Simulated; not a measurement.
# CrB4: further runs on a relaxed guess, part 2 of 3

The task, for CrB4: see whether it has a gap, which orbitals make up the states near it and how charge is shared, tighten the relaxation, compute its phonons and see how the gap depends on the functional.

DFT PBE, scalar-relativistic, plane waves, PAW.

## Step 3: Tight relaxation for the response runs, on the response runs' mesh and smearing

Input file input.yaml:

```yaml
crystal:
  lattice:
    - [-1.4257668312, 2.372746744, 2.7418216327]
    - [1.4257668312, -2.372746744, 2.7418216327]
    - [1.4257668312, 2.372746744, -2.7418216327]
  atoms:
    - { symbol: Cr, position: [0.0, 0.0, 0.0] }
    - { symbol: B, position: [0.8533752923, 0.6577952467, 0.1955800456] }
    - { symbol: B, position: [0.1466247077, 0.3422047533, 0.8044199544] }
    - { symbol: B, position: [0.5377847988, 0.3422047533, 0.1955800456] }
    - { symbol: B, position: [0.4622152012, 0.6577952467, 0.8044199544] }
basis:
  ecutwfc: 420
kpoints:
  mp_grid: { grid: [16, 16, 16] }
hamiltonian:
  xc: pbe
scf:
  occupations: { method: fermi_dirac, width: 0.15 }
output:
  forces: true
  stress: true
  eigenvalues: true
relax:
  adjacent_minimum: "off"
  f_tol: 0.001
  max_steps: 60
  cell: { stress_tol: 0.01 }
```

Launch:

```
> dft run input.yaml --threads 1 --pin off --max-ram 2560MiB --backend cpu --events-out ev --progress --plain --runs-dir out
```

Standard output:

```text
Warning: RAYON_NUM_THREADS=1 ignored (pool sized by the plan → 1); use --threads N
Engine: dft, x86_64-unknown-linux-gnu
Pseudopotentials: kind: paw
Pseudopotential: Cr, paw, valence charge 14, recommended cutoff 420 eV (normal), Cr.paw
Pseudopotential: B, paw, valence charge 3, recommended cutoff 420 eV (normal), B.paw
Functional definition: PBE
  parameter kappa = 0.804
  parameter beta = 0.06672455060314922
  exchange = pbe_x(kappa = kappa, mu = beta*pi^2/3)
  correlation = pbe_c(beta = beta)
Crystal: 5 atoms, lattice volume = 37.102 Å³
Basis set: ecut = 420 eV, 731 PW (Γ), exchange–correlation on 54×54×54 points (8 copies of the dense FFT grid, shifted against one another)
Bands: 18, of which v1, the nominal top of the filled ones, is band 13 counted from 1 (12 counted from 0)
Symmetry: 8 space group operations
Space group: Immm (ITA 71), of the structure as read, at distance tolerance 3.3e-5 Å
k-points: 621 of 4096
Non-local potential: Cr, projectors of the file, l = 0: 3, l = 1: 2, l = 2: 3, l = 3: 1
Non-local potential: B, projectors of the file, l = 0: 2, l = 1: 2, l = 2: 1
PAW form: soft (Blöchl's): semilocal exchange-correlation on the pseudo side does not see the compensation charge
PAW one-centre angular grid: Cr, 590 points (default); XC on 64 Gauss nodes
PAW one-centre angular grid: B, 110 points (default); XC on 64 Gauss nodes
Initial density: superposition of atomic densities (neutral atoms: chi_scale 0, normalization atom), corrected by the library's trained network
Initial wavefunctions: pseudopotential atomic-orbital guess
Functional: x = pbe(κ = 0.804, μ = 0.2195149727645171), c = pbe(β = 0.06672455060314922)
SCF iter   1: F=—  HF=-4002.978235 eV  |F-HF|=—  |Δ(HF+E_count)|=         —  Δρ=1.58e-2  dr2=1.08e-1  ethr=1.77e-3  ⟨swp⟩=5.6  Hψ=53159  notcnv=0
preconditioner: auto → Kerker (q_TF=auto, 2.571 Å⁻¹)  [metal: Δε(μ)=0.006 eV  Ē_g=8.714 eV  σ=0.150 eV  W_gap=0.01  n_scr=14 (ndim 8)  ℏωp=25.9 eV  f_vac=0.000  D(μ)=0.62/eV (n_scr^D=0)]
SCF iter   2: F=—  HF=-4002.968193 eV  |F-HF|=—  |Δ(HF+E_count)|=   1.00e-2  Δρ=7.16e-3  dr2=2.53e-2  ethr=4.17e-4  ⟨swp⟩=1.0  Hψ=16147  notcnv=0
SCF iter   3: F=—  HF=-4002.965066 eV  |F-HF|=—  |Δ(HF+E_count)|=   3.13e-3  Δρ=1.21e-3  dr2=8.61e-4  ethr=9.74e-5  ⟨swp⟩=1.0  Hψ=11189  notcnv=0
SCF iter   4: F=—  HF=-4002.964971 eV  |F-HF|=—  |Δ(HF+E_count)|=   9.42e-5  Δρ=2.54e-4  dr2=1.74e-5  ethr=3.31e-6  ⟨swp⟩=2.4  Hψ=15983  notcnv=0
SCF iter   5: F=—  HF=-4002.964970 eV  |F-HF|=—  |Δ(HF+E_count)|=   1.94e-6  Δρ=5.89e-5  dr2=1.47e-6  ethr=6.70e-8  ⟨swp⟩=2.4  Hψ=16631  notcnv=0
SCF iter   6: F=—  HF=-4002.964970 eV  |F-HF|=—  |Δ(HF+E_count)|=   3.71e-7  Δρ=1.94e-5  dr2=1.63e-7  ethr=5.65e-9  ⟨swp⟩=2.5  Hψ=17551  notcnv=0
SCF iter   7: F=-4002.964970 eV  HF=-4002.964970 eV  |F-HF|=9.29e-9  |Δ(HF+E_count)|=   5.93e-8  Δρ=5.47e-6  dr2=2.00e-8  ethr=3.85e-10  ⟨swp⟩=4.4  Hψ=38447  notcnv=0
SCF 1 converged in 7 iterations: F = -4002.964970 eV  dr2 = 2.00e-8
relax step   1: F+E_penalty+E_count = -4002.96496994 eV  Δ(F+E_penalty+E_count) = +0.000e0 eV  max|allowed force component| = 2.419e-2 eV/Å  Δτ_max = 0.0000 Å  P = +0.165 GPa  Ω = 37.102 Å³  (7 SCF iters, dr2 threshold 1.00e-7 eV, accepted)
Crystal: 5 atoms, lattice volume = 37.129 Å³
Initial density: handed on by an earlier stage of this run
Initial wavefunctions: those handed on with the density
iter 1 solved again at ethr=8.87e-8 eV; its pass at ethr=3.10e-3 eV (dr2=2.31e-5 eV) is discarded
SCF iter   1: F=—  HF=-4002.965151 eV  |F-HF|=—  |Δ(HF+E_count)|=         —  Δρ=2.99e-4  dr2=2.49e-5  ethr=8.87e-8  ⟨swp⟩=2.7  Hψ=63404  notcnv=0
preconditioner: auto → Kerker (q_TF=auto, 2.571 Å⁻¹)  [metal: Δε(μ)=0.010 eV  Ē_g=8.751 eV  σ=0.150 eV  W_gap=0.02  n_scr=14 (ndim 8)  ℏωp=25.9 eV  f_vac=0.000  D(μ)=0.67/eV (n_scr^D=4)]
SCF iter   2: F=—  HF=-4002.965136 eV  |F-HF|=—  |Δ(HF+E_count)|=   1.46e-5  Δρ=1.61e-4  dr2=8.34e-6  ethr=8.87e-8  ⟨swp⟩=1.0  Hψ=11179  notcnv=0
iter 3 did not close the SCF: its close was put off for the readings that it lacked (scf_convergence_deferred on its scf_iter line)
SCF iter   3: F=-4002.965134 eV  HF=-4002.965134 eV  |F-HF|=7.57e-8  |Δ(HF+E_count)|=   2.24e-6  Δρ=2.57e-5  dr2=2.88e-7  ethr=3.21e-8  ⟨swp⟩=2.5  Hψ=16696  notcnv=0
iter 4 did not close the SCF: its close was put off for the readings that it lacked (scf_convergence_deferred on its scf_iter line)
SCF iter   4: F=-4002.965134 eV  HF=-4002.965134 eV  |F-HF|=2.02e-9  |Δ(HF+E_count)|=   2.23e-8  Δρ=7.42e-6  dr2=2.80e-8  ethr=1.11e-9  ⟨swp⟩=2.5  Hψ=16852  notcnv=0
iter 5 did not close the SCF: its close was put off for the readings that it lacked (scf_convergence_deferred on its scf_iter line)
SCF iter   5: F=-4002.965134 eV  HF=-4002.965134 eV  |F-HF|=2.99e-10  |Δ(HF+E_count)|=   4.42e-9  Δρ=2.49e-6  dr2=2.56e-9  ethr=1.08e-10  ⟨swp⟩=2.4  Hψ=16056  notcnv=0
SCF iter   6: F=-4002.965134 eV  HF=-4002.965134 eV  |F-HF|=9.82e-11  |Δ(HF+E_count)|=  3.62e-10  Δρ=7.35e-7  dr2=2.32e-10  ethr=9.85e-12  ⟨swp⟩=1.6  Hψ=31321  notcnv=0
SCF 2 converged in 6 iterations: F = -4002.965134 eV  dr2 = 2.32e-10
relax step   2: F+E_penalty+E_count = -4002.96513411 eV  Δ(F+E_penalty+E_count) = -1.642e-4 eV  max|allowed force component| = 1.905e-2 eV/Å  Δτ_max = 0.0012 Å  P = +0.070 GPa  Ω = 37.129 Å³  energy of the carried Pulay correction = -4.766e-5 eV  (6 SCF iters, dr2 threshold 5.00e-7 eV, accepted)
Crystal: 5 atoms, lattice volume = 37.146 Å³
iter 1 solved again at ethr=1.64e-7 eV; its pass at ethr=3.10e-3 eV (dr2=4.26e-5 eV) is discarded
SCF iter   1: F=—  HF=-4002.965187 eV  |F-HF|=—  |Δ(HF+E_count)|=         —  Δρ=3.10e-4  dr2=4.38e-5  ethr=1.64e-7  ⟨swp⟩=1.8  Hψ=53430  notcnv=0
preconditioner: auto → Kerker (q_TF=auto, 2.571 Å⁻¹)  [metal: Δε(μ)=0.005 eV  Ē_g=8.749 eV  σ=0.150 eV  W_gap=0.01  n_scr=14 (ndim 8)  ℏωp=25.8 eV  f_vac=0.000  D(μ)=0.68/eV (n_scr^D=4)]
SCF iter   2: F=—  HF=-4002.965170 eV  |F-HF|=—  |Δ(HF+E_count)|=   1.69e-5  Δρ=1.78e-4  dr2=1.53e-5  ethr=1.64e-7  ⟨swp⟩=1.0  Hψ=11178  notcnv=0
iter 3 did not close the SCF: its close was put off for the readings that it lacked (scf_convergence_deferred on its scf_iter line)
SCF iter   3: F=-4002.965165 eV  HF=-4002.965165 eV  |F-HF|=9.38e-8  |Δ(HF+E_count)|=   4.64e-6  Δρ=1.68e-5  dr2=1.37e-7  ethr=5.89e-8  ⟨swp⟩=2.2  Hψ=15254  notcnv=0
iter 4 did not close the SCF: its close was put off for the readings that it lacked (scf_convergence_deferred on its scf_iter line)
SCF iter   4: F=-4002.965165 eV  HF=-4002.965165 eV  |F-HF|=8.49e-10  |Δ(HF+E_count)|=   2.12e-8  Δρ=6.50e-6  dr2=1.09e-8  ethr=5.25e-10  ⟨swp⟩=2.3  Hψ=16416  notcnv=0
iter 5 did not close the SCF: its close was put off for the readings that it lacked (scf_convergence_deferred on its scf_iter line)
SCF iter   5: F=-4002.965165 eV  HF=-4002.965165 eV  |F-HF|=1.41e-11  |Δ(HF+E_count)|=  3.36e-10  Δρ=1.09e-6  dr2=3.66e-10  ethr=4.18e-11  ⟨swp⟩=2.5  Hψ=16631  notcnv=0
SCF iter   6: F=-4002.965165 eV  HF=-4002.965165 eV  |F-HF|=3.64e-12  |Δ(HF+E_count)|=  8.59e-11  Δρ=2.44e-7  dr2=1.35e-11  ethr=1.41e-12  ⟨swp⟩=1.1  Hψ=31311  notcnv=0
SCF 3 converged in 6 iterations: F = -4002.965165 eV  dr2 = 1.35e-11
relax step   3: F+E_penalty+E_count = -4002.96516525 eV  Δ(F+E_penalty+E_count) = -3.113e-5 eV  max|allowed force component| = 5.248e-3 eV/Å  Δτ_max = 0.0009 Å  P = -0.008 GPa  Ω = 37.146 Å³  energy of the carried Pulay correction = -7.853e-5 eV  (6 SCF iters, dr2 threshold 1.78e-7 eV, accepted)
[... 13 lines left out ...]
relax step   4: F+E_penalty+E_count = -4002.96516933 eV  Δ(F+E_penalty+E_count) = -4.082e-6 eV  max|allowed force component| = 1.893e-3 eV/Å  Δτ_max = 0.0003 Å  P = -0.008 GPa  Ω = 37.145 Å³  energy of the carried Pulay correction = -7.792e-5 eV  (6 SCF iters, dr2 threshold 1.03e-8 eV, accepted)
[... 13 lines left out ...]
relax step   5: F+E_penalty+E_count = -4002.96517157 eV  Δ(F+E_penalty+E_count) = -2.240e-6 eV  max|allowed force component| = 2.271e-4 eV/Å  Δτ_max = 0.0001 Å  P = +0.001 GPa  Ω = 37.144 Å³  energy of the carried Pulay correction = -7.606e-5 eV  (6 SCF iters, dr2 threshold 2.52e-9 eV, accepted)
[... 16 lines left out ...]
relax step   6: F+E_penalty+E_count = -4002.96524382 eV  Δ(F+E_penalty+E_count) = -7.225e-5 eV  max|allowed force component| = 2.641e-4 eV/Å  Δτ_max = 0.0000 Å  P = +0.003 GPa  Ω = 37.144 Å³  stress off target by 3.06e-2 GPa  SCF on the basis re-selected at this cell (its energy is not comparable with the rows above)  (8 SCF iters)
[... 14 lines left out ...]
relax step   7: F+E_penalty+E_count = -4002.96524394 eV  Δ(F+E_penalty+E_count) = -1.166e-7 eV  max|allowed force component| = 3.465e-4 eV/Å  Δτ_max = 0.0000 Å  P = +0.000 GPa  Ω = 37.144 Å³  energy of the carried Pulay correction = -1.148e-7 eV  (7 SCF iters, dr2 threshold 2.33e-9 eV, accepted)
iter 1 solved again at ethr=7.90e-8 eV; its pass at ethr=3.10e-3 eV (dr2=2.05e-5 eV) is discarded
SCF iter   1: F=—  HF=-4002.965252 eV  |F-HF|=—  |Δ(HF+E_count)|=         —  Δρ=7.33e-7  dr2=2.02e-10  ethr=7.90e-8  ⟨swp⟩=3.3  Hψ=81275  notcnv=0
eigensolver tolerance schedule: the retry pair's looser diagonalisation over-reported the residual by 101561.03 of it (diagonalisation noise at an unbounded share of the residual, at the tolerance the schedule requests for it); recorded, not acted on — ethr = c·dr2/N_el stays at c = 1.0e-1
SCF iter   2: F=—  HF=-4002.965244 eV  |F-HF|=—  |Δ(HF+E_count)|=   8.67e-6  Δρ=2.70e-7  dr2=2.10e-11  ethr=1.00e-12  ⟨swp⟩=3.9  Hψ=28349  notcnv=0
SCF iter   3: F=—  HF=-4002.965244 eV  |F-HF|=—  |Δ(HF+E_count)|=  4.55e-13  Δρ=1.93e-7  dr2=1.15e-11  ethr=1.00e-12  ⟨swp⟩=1.0  Hψ=11178  notcnv=0
SCF iter   4: F=—  HF=-4002.965244 eV  |F-HF|=—  |Δ(HF+E_count)|=    0.00e0  Δρ=9.07e-8  dr2=3.07e-12  ethr=1.00e-12  ⟨swp⟩=1.0  Hψ=11178  notcnv=0
iter 5 did not close the SCF: its close was put off for the readings that it lacked (scf_convergence_deferred on its scf_iter line)
SCF iter   5: F=-4002.965244 eV  HF=-4002.965244 eV  |F-HF|=9.09e-13  |Δ(HF+E_count)|=  9.09e-13  Δρ=6.30e-8  dr2=1.58e-12  ethr=1.00e-12  ⟨swp⟩=1.0  Hψ=11178  notcnv=0
iter 6 did not close the SCF: its close was put off for the readings that it lacked (scf_convergence_deferred on its scf_iter line)
SCF iter   6: F=-4002.965244 eV  HF=-4002.965244 eV  |F-HF|=9.09e-13  |Δ(HF+E_count)|=  4.55e-13  Δρ=4.63e-8  dr2=8.23e-13  ethr=1.00e-12  ⟨swp⟩=1.0  Hψ=11178  notcnv=0
iter 7 did not close the SCF: its close was put off for the readings that it lacked (scf_convergence_deferred on its scf_iter line)
SCF iter   7: F=-4002.965244 eV  HF=-4002.965244 eV  |F-HF|=9.09e-13  |Δ(HF+E_count)|=  1.36e-12  Δρ=2.71e-8  dr2=2.87e-13  ethr=1.00e-12  ⟨swp⟩=1.0  Hψ=11178  notcnv=0
iter 8 did not close the SCF: its close was put off for the readings that it lacked (scf_convergence_deferred on its scf_iter line)
SCF iter   8: F=-4002.965244 eV  HF=-4002.965244 eV  |F-HF|=0.00e0  |Δ(HF+E_count)|=  4.55e-13  Δρ=1.23e-8  dr2=5.96e-14  ethr=1.00e-12  ⟨swp⟩=1.0  Hψ=11178  notcnv=0
SCF iter   9: F=-4002.965244 eV  HF=-4002.965244 eV  |F-HF|=4.55e-13  |Δ(HF+E_count)|=    0.00e0  Δρ=2.51e-9  dr2=2.58e-15  ethr=1.00e-12  ⟨swp⟩=2.8  Hψ=32937  notcnv=0
SCF 8 converged in 9 iterations: F = -4002.965244 eV  dr2 = 2.58e-15
relax step   8: F+E_penalty+E_count = -4002.96524381 eV  Δ(F+E_penalty+E_count) = +1.238e-7 eV  max|allowed force component| = 3.467e-4 eV/Å  Δτ_max = 0.0000 Å  P = +0.000 GPa  Ω = 37.144 Å³  stress off target by 4.70e-3 GPa  SCF on the basis re-selected at this cell (its energy is not comparable with the rows above)  (9 SCF iters)
basis re-selected at this cell: Δ(F+E_penalty+E_count) = +1.238e-7 eV, ΔP = +0.000 GPa vs the last step (what re-selecting the basis moved, of the pressure what is left beyond the Pulay correction that the steps carried, after the strain that the cell walked since its last selection, with what the two solves' SCF thresholds leave and, on support functions, any second-order correction that the steps lacked; it is no measure of the basis error at this ecutwfc). This SCF's stress stands 4.70e-3 GPa from its target on what of the cell is left free (relax.cell.stress_tol is 1.00e-2 GPa) and its largest allowed force component is 3.47e-4 eV/Å (relax.f_tol is 1.00e-3 eV/Å): within both
SCF converged after 9 iterations
Free energy (F): -4002.965244 eV
Harris-Foulkes:  -4002.965244 eV  (|F-HF|=4.55e-13)
Internal energy: -4002.911454 eV  (E = F + TS)
E sigma→0 (E₀):  -4002.938349 eV
Entropy (-TS):   -0.053790 eV (-10.758 meV/atom)
Fermi energy:    13.726161 eV
--- Per-component energies (eV) ---
  E_band       = -144.139501
  E_kinetic    = 542.845957
  E_local      = -1796.850265  (includes V_loc(G=0)·N_el)
  E_nonlocal   = 123.669122
  E_hartree    = 785.617837
  E_xc         = -271.074279
  E_vxc        = -334.715394  (∫ρ·V_xc dr)
  E_paw        = -1509.480319  (= ΣΔE_a)
  E_vpaw       = -250.324980  (= ΣTr[D̂ρ^β])
  E_aug_tail   = 0.000386  (compensation charges beyond the density's cutoff)
  E_ewald      = -1877.639892
  E_smearing   = -0.053790  (= −TS)
  E_closure    = 0.000000  (closes the sum)
  Σ components = -4002.965244   (vs F -4002.965244, Δ=0.00e0)
--- Forces (eV/Å), atoms counted from 1 ---
  atom   1  Cr     0.00000000     0.00000000     0.00000000
  atom   2  B      0.00000000    -0.00034673     0.00018036
  atom   3  B      0.00000000     0.00034673    -0.00018036
  atom   4  B      0.00000000    -0.00034673    -0.00018036
  atom   5  B      0.00000000     0.00034673     0.00018036
  max |Σ_I F_I| component: 0.00e0 eV/Å
--- Stress (GPa, compression-positive) ---
        0.003225       0.000000       0.000000
        0.000000       0.002523       0.000000
        0.000000       0.000000      -0.004703
  P = ⅓ Tr σ = 0.0003 GPa (0.003 kbar)
--- Band table (eV; the first three rows and the last of 621) ---
  k-point 0: bands = ["-57.9178", "-29.3114", "-29.3068", "-29.2964", "-0.8378", "5.5800", "7.8141", "8.6066", "8.8185", "9.3989", "11.0576", "11.2914", "12.9622", "16.9279", "17.6503", "18.0513", "18.1747", "18.4451"]
  k-point 1: bands = ["-57.9172", "-29.3107", "-29.3063", "-29.3034", "-0.7558", "5.5626", "7.6254", "8.7236", "8.8615", "9.5835", "10.9931", "11.1379", "12.8615", "16.8035", "17.3076", "17.8000", "17.8358", "18.7812"]
  k-point 2: bands = ["-57.9153", "-29.3234", "-29.3086", "-29.3048", "-0.5118", "5.5284", "7.2420", "8.9672", "9.0531", "9.9306", "10.7132", "10.7853", "12.6150", "16.2964", "17.0737", "17.1561", "17.4527", "19.1645"]
  k-point 620: bands = ["-57.9172", "-29.3201", "-29.3198", "-29.2998", "2.7970", "2.9598", "4.2452", "5.5576", "11.4215", "11.4618", "11.9286", "13.0059", "13.7420", "13.7809", "14.4342", "16.4290", "16.8502", "21.9858"]
--- Relaxed structure (6 steps of the walk, 6 accepted, 2 SCFs on fresh bases) ---
  F+E_penalty+E_count = -4002.96524381 eV   max|allowed force component| = 3.467e-4 eV/Å   (the final SCF, on the basis selected at the relaxed cell)
  cell:  # Å, volume = 37.1442 Å³
    - [-1.4282147371914233, 2.3725507971200765, 2.740448856023071]
    - [1.4282147371914233, -2.3725507971200765, 2.740448856023071]
    - [1.4282147371914233, 2.3725507971200765, -2.740448856023071]
  atoms:
    - { symbol: Cr, position: [-1.680583148848315e-20, -1.680583148848313e-20, 1.991906593307658e-35] }
    - { symbol: B, position: [0.8540129644254587, 0.6580123730760508, 0.19600059134940792] }
    - { symbol: B, position: [0.14598703557454135, 0.3419876269239493, 0.803999408650592] }
    - { symbol: B, position: [0.5379882182733573, 0.34198762692394924, 0.19600059134940803] }
    - { symbol: B, position: [0.4620117817266428, 0.6580123730760508, 0.8039994086505919] }
```

Run time: 78 s. Hardware: 1 thread of AMD EPYC 9R45 (Zen 5), shared host; peak memory 0.72 GiB.

Step by step:

| step | E - E(step 1) (eV/cell) | largest force component (eV/Å) | pressure (GPa) | volume (Å³) |
| --- | --- | --- | --- | --- |
| 1 | 0.0000 | 0.0242 | 0.16 | 37.10 |
| 2 | -0.0002 | 0.0190 | 0.07 | 37.13 |
| 3 | -0.0002 | 0.0052 | -0.01 | 37.15 |
| 4 | -0.0002 | 0.0019 | -0.01 | 37.15 |
| 5 | -0.0002 | 0.0002 | 0.00 | 37.14 |
| 6 | -0.0003 | 0.0003 | 0.00 | 37.14 |
| 7 | -0.0003 | 0.0003 | 0.00 | 37.14 |
| 8 | -0.0003 | 0.0003 | 0.00 | 37.14 |

Step 1 is the start. Steps 6, 8 each repeat the geometry before them on a plane-wave basis chosen anew, so the energy can jump there without any move.

Lengths and angles in the start's conventional setting:

|  | before | after | change |
| --- | --- | --- | --- |
| a (Å) | 2.852 | 2.856 | +0.2 % |
| b (Å) | 4.745 | 4.745 | 0.0 % |
| c (Å) | 5.484 | 5.481 | -0.1 % |
| volume (Å³/atom) | 7.42 | 7.43 | +0.1 % |
| shortest distance (Å) | 1.731 | 1.732 | +0.1 % |
| space group (0.01 Å) | Immm | Immm | same |

Forces and stress were held to the start's 8 operations: a distortion of lower symmetry was not tested.

## Step 4: Phonons at the zone centre

Input file input.yaml:

```yaml
crystal:
  lattice:
    - [-1.4282147372, 2.3725507971, 2.740448856]
    - [1.4282147372, -2.3725507971, 2.740448856]
    - [1.4282147372, 2.3725507971, -2.740448856]
  atoms:
    - { symbol: Cr, position: [0.0, 0.0, 0.0] }
    - { symbol: B, position: [0.8540129644, 0.6580123731, 0.1960005913] }
    - { symbol: B, position: [0.1459870356, 0.3419876269, 0.8039994087] }
    - { symbol: B, position: [0.5379882183, 0.3419876269, 0.1960005913] }
    - { symbol: B, position: [0.4620117817, 0.6580123731, 0.8039994087] }
basis:
  ecutwfc: 420
kpoints:
  mp_grid: { grid: [16, 16, 16] }
hamiltonian:
  xc: pbe
scf:
  occupations: { method: fermi_dirac, width: 0.15 }
output:
  eigenvalues: true
phonons:
  method: dfpt
  eigenvectors: true
```

Launch:

```
> dft run input.yaml --threads 1 --pin off --max-ram 2560MiB --backend cpu --events-out ev --progress --plain --runs-dir out
```

Standard output, cut to the lines that bear on the results:

```text
Warning: RAYON_NUM_THREADS=1 ignored (pool sized by the plan → 1); use --threads N
zone centre: on kpoints.mp_grid the ground state, and the responses unless they are solved on pairs of k-points, stand on 1098 of the mesh's 4096 k-points, reduced under 2 symmetry operations, with k and −k counted as one. Each operation leaves every solved displacement unchanged or reverses it
[...]
[... 1 set-up line as earlier in the session ...]
[...]
  k mesh reduced under 2 symmetry operations, with k and −k counted as one. Each operation leaves every solved displacement unchanged or reverses it
  ASR residual: 4.017e-4 → 0.000e0 eV/Å²; symmetrization residual: 3.025e-6 eV/Å²
  ASR residual per site (eV/Å²): 4.02e-4 1.90e-5 1.90e-5 1.90e-5 1.90e-5
  Γ frequencies (cm⁻¹): 0.00 0.00 0.00 395.20 401.42 470.86 477.63 487.72 631.78 673.79 678.51 705.58 710.79 845.02 935.23
  non-analytic LO–TO correction: not included (Born effective charges unavailable; polar crystals: no LO–TO splitting at Γ)
```

It took 6.8 min on 1 thread of AMD EPYC 9R45 (Zen 5), shared host; peak memory 2.1 GiB.

Optical levels at the zone centre, without the three acoustic modes (i: imaginary):

| cm⁻¹ | modes |
| --- | --- |
| 395 | 1 |
| 401 | 1 |
| 471 | 1 |
| 478 | 1 |
| 488 | 1 |
| 632 | 1 |
| 674 | 1 |
| 679 | 1 |
| 706 | 1 |
| 711 | 1 |
| 845 | 1 |
| 935 | 1 |

Displacements in the lowest optical mode (395 cm⁻¹), eigenvector over the root of the mass, scaled so that the longest move is 1.

| atom | x | y | z |
| --- | --- | --- | --- |
| Cr1 | 0.00 | -0.82 | 0.00 |
| B2 | 0.00 | 0.98 | 0.19 |
| B3 | 0.00 | 0.98 | 0.19 |
| B4 | 0.00 | 0.98 | -0.19 |
| B5 | 0.00 | 0.98 | -0.19 |

Displacements in the highest mode (935 cm⁻¹), eigenvector over the root of the mass, scaled so that the longest move is 1.

| atom | x | y | z |
| --- | --- | --- | --- |
| Cr1 | 0.00 | 0.00 | 0.00 |
| B2 | 0.00 | -0.18 | 0.98 |
| B3 | 0.00 | 0.18 | -0.98 |
| B4 | 0.00 | -0.18 | -0.98 |
| B5 | 0.00 | 0.18 | 0.98 |

[end of part 2 of 3]
